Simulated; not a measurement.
# TeAs under changes of volume

One of the cells (26.136 Å³/atom); the others are scaled copies at fixed shape and fractional positions:

```
Te As
1.0
     0.00000    2.96767    2.96767
     2.96767    0.00000    2.96767
     2.96767    2.96767    0.00000
Te As
1 1
Direct
  0.50000 0.50000 0.50000
  0.00000 0.00000 0.00000
```

The cell comes from a database or a generator and needn't be the stable form of this composition.

| Property | Result |
| --- | --- |
| Program | unnamed code |
| Functional | HSE06 |
| Potentials or basis | built-in PAW |
| Cutoff | 420 eV (not typed: the program's choice for these potentials) |
| k mesh | 6 × 6 × 6 |
| Occupations | fermi-dirac, width 0.05 eV |
| Spin | no spin polarisation |

| volume (Å³/atom) | energy over the lowest point (meV/atom) | pressure (GPa) |
| --- | --- | --- |
| 24.568 | ? | ? |
| 25.091 | 0.00 | -0.5 |
| 25.614 | 4.07 | -2.0 |
| 26.136 | 12.62 | -3.2 |
| 26.659 | 25.15 | -4.4 |
| 27.182 | 41.26 | -5.4 |
| 27.705 | 60.52 | -6.2 |

Problem. What does the run at 24.568 Å³/atom give?

Solution. Energy over the lowest point 0.95 meV/atom; pressure 1.1 GPa.

Worked out: A Birch-Murnaghan fit of order 3 (a polynomial in V^(-2/3)) to the other rows has its minimum at 24.92 Å³/atom, just outside them, with B0 = V·E''(V) = 76 GPa and B' = 4.6. It gives 0.96 meV/atom at 24.568 Å³/atom, against the run's 0.95, and -dE/dV = 1.1 GPa, against 1.1.

Energies are extrapolated to zero smearing.

Caveats: the PAW data sets come from PBE, with cores solved anew for the run's functional, which leaves a small shift of forces and pressure; the thresholds are loose for stress.

Cost: 7 timed runs behind this (HSE06 single point; inputs of 2 atoms) needed 21 to 29 s of wall time each (median 23 s), on one NVIDIA H100 GPU, with 2 threads of AMD EPYC 7R13 (Zen 3). The hosts were shared with other jobs. The program was a development build.
